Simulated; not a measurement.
# AlCl₂F: a few dozen steps of dynamics

What does AlCl₂F do in its first 20 fs at constant energy, with the temperature set to 300 K?

Method: BLYP/def2-SVP with D3(BJ) dispersion; program: unnamed code, Gaussian basis.

### 1 The geometry

An earlier PBE0-D4/def2-TZVP relaxation fixed the geometry.

SMILES `[F][Al]([Cl])[Cl]`, 4 atoms, charge 0, spin multiplicity 1.

Atoms are counted from 1 here; the program's logs count them from 0.

Bond lengths: F1–Al2 1.633 Å, Al2–Cl3 2.065 Å, Al2–Cl4 2.065 Å. Angles: F1–Al2–Cl3 119.3°, F1–Al2–Cl4 119.3°, Cl3–Al2–Cl4 121.4°.

### 2 Dynamics

Contents of in.yaml:

```yaml
crystal:
  periodic: [false, false, false]
  atoms:
    - {symbol: F, position_ang: [0.100080, 0.371527, 1.678564]}
    - {symbol: Al, position_ang: [0.018711, 0.006616, 0.089238]}
    - {symbol: Cl, position_ang: [1.237101, -1.477289, -0.670192]}
    - {symbol: Cl, position_ang: [-1.300392, 1.038945, -1.118010]}
basis:
  gaussian: {orbitals: def2-SVP}
hamiltonian: {xc: {name: BLYP}, dispersion: d3bj}
md: {timestep: 1 fs, n_steps: 20, ensemble: nve, temperature: 300, initial_velocities: maxwell_boltzmann, seed: 996}
```

On the command line:

```console
> dft run in.yaml --threads 4 --pin off --events-out ev --progress --plain --max-ram 10444MiB
```

Log, cut to the lines that bear on the results:

```text
Functional definition: BLYP
  name "BLYP"
  cite "Becke, Phys. Rev. A 38, 3098 (1988) doi:10.1103/PhysRevA.38.3098"
  cite "Lee, Yang & Parr, Phys. Rev. B 37, 785 (1988) doi:10.1103/PhysRevB.37.785"
[...]
731 factors; their error is unknown
[...]
mean field -34352.25482790 eV, -1262.4220801307 hartree, gradient 2.1e-5 eV, S^2 0.000000; 0 other end points of the search recorded, 0 dependent functions left out
[...]
reference -34352.25511851 eV, -1262.4220908106 hartree; 28, 28 occupied and 40, 40 virtual orbitals, 731 factors
md step     0: t =     0.00 fs  T =   300.0 K  F+E_penalty+E_count = -34352.46442882 eV  E_kin = 0.077556 eV  conserved = -34352.38687282 eV  (25 SCF iters)
[...]
md step     5: t =     5.00 fs  T =   363.9 K  F+E_penalty+E_count = -34352.48100747 eV  E_kin = 0.094073 eV  conserved = -34352.38693415 eV  (24 SCF iters)
[...]
md step    10: t =    10.00 fs  T =   293.3 K  F+E_penalty+E_count = -34352.46261784 eV  E_kin = 0.075818 eV  conserved = -34352.38680003 eV  (25 SCF iters)
[...]
md step    15: t =    15.00 fs  T =   246.6 K  F+E_penalty+E_count = -34352.45053117 eV  E_kin = 0.063759 eV  conserved = -34352.38677211 eV  (25 SCF iters)
[...]
md step    19: t =    19.00 fs  T =   261.1 K  F+E_penalty+E_count = -34352.45434734 eV  E_kin = 0.067494 eV  conserved = -34352.38685303 eV  (25 SCF iters)
[...]
md step    20: t =    20.00 fs  T =   264.0 K  F+E_penalty+E_count = -34352.45511811 eV  E_kin = 0.068242 eV  conserved = -34352.38687656 eV  (25 SCF iters)
Total energy: -34352.45540999 eV, -1262.4294513866 hartree
Atom 0 at     0.092516     0.451924     1.725414 Å, force    -0.052791    -0.448253    -0.758934 eV/Å
Atom 1 at    -0.026606    -0.053534     0.109483 Å, force     0.361429     0.416704     0.487041 eV/Å
Atom 2 at     1.278541    -1.503361    -0.705318 Å, force    -0.280231     0.170975     0.238425 eV/Å
Atom 3 at    -1.303286     1.067712    -1.123401 Å, force    -0.028406    -0.139426     0.033467 eV/Å
Dipole moment:    -0.054900    -0.119261    -0.076377 e Å
```

Wall time 4.7 s (4 threads of Intel Xeon 6975P-C, shared host).

### 3 The trajectory

Every 1 steps, with energies from the start:

```csv
time (fs),T (K),potential (meV),conserved (meV),F1–Al2 (Å)
0.0,300,0.0,0.00,1.633
1.0,325,-6.4,-0.04,1.639
2.0,345,-11.6,-0.06,1.647
3.0,358,-15.1,-0.08,1.654
4.0,365,-16.8,-0.07,1.662
5.0,364,-16.6,-0.06,1.670
6.0,357,-14.7,-0.04,1.678
7.0,344,-11.5,-0.01,1.685
8.0,328,-7.3,0.02,1.692
9.0,311,-2.8,0.05,1.698
10.0,293,1.8,0.07,1.703
11.0,277,6.0,0.09,1.707
12.0,264,9.4,0.11,1.710
13.0,254,11.9,0.11,1.712
14.0,249,13.4,0.11,1.713
15.0,247,13.9,0.10,1.713
16.0,248,13.5,0.09,1.712
17.0,252,12.6,0.07,1.710
18.0,256,11.3,0.04,1.706
19.0,261,10.1,0.02,1.702
20.0,264,9.3,0.00,1.697
```

Positions (Å) and forces (eV/Å) at 20.0 fs:

```xyz
4

F     0.093    0.452    1.725   -0.053   -0.448   -0.759
Al   -0.027   -0.054    0.109    0.361    0.417    0.487
Cl    1.279   -1.503   -0.705   -0.280    0.171    0.238
Cl   -1.303    1.068   -1.123   -0.028   -0.139    0.033
```

### 4 Outcome

```
                              quantity                          value
                                length             20 steps of 1.0 fs
     temperature, first and last frame                     300, 264 K
              temperature, second half  mean 260 K, from 247 to 293 K
                swing of the potential                         31 meV
largest change of the conserved energy                       0.11 meV
                       range of F1–Al2               1.633 to 1.713 Å
```

**Reading.** The temperature starts at 300 K and ranges from 247 to 365 K; in so small a system it swings widely. The conserved energy moves by 0.11 meV, 0.4 % of the potential's swing, so the step is short enough for this stretch. F1–Al2 swings most, by 0.08 Å; no bond breaks. A run of 20 fs gives no averages.
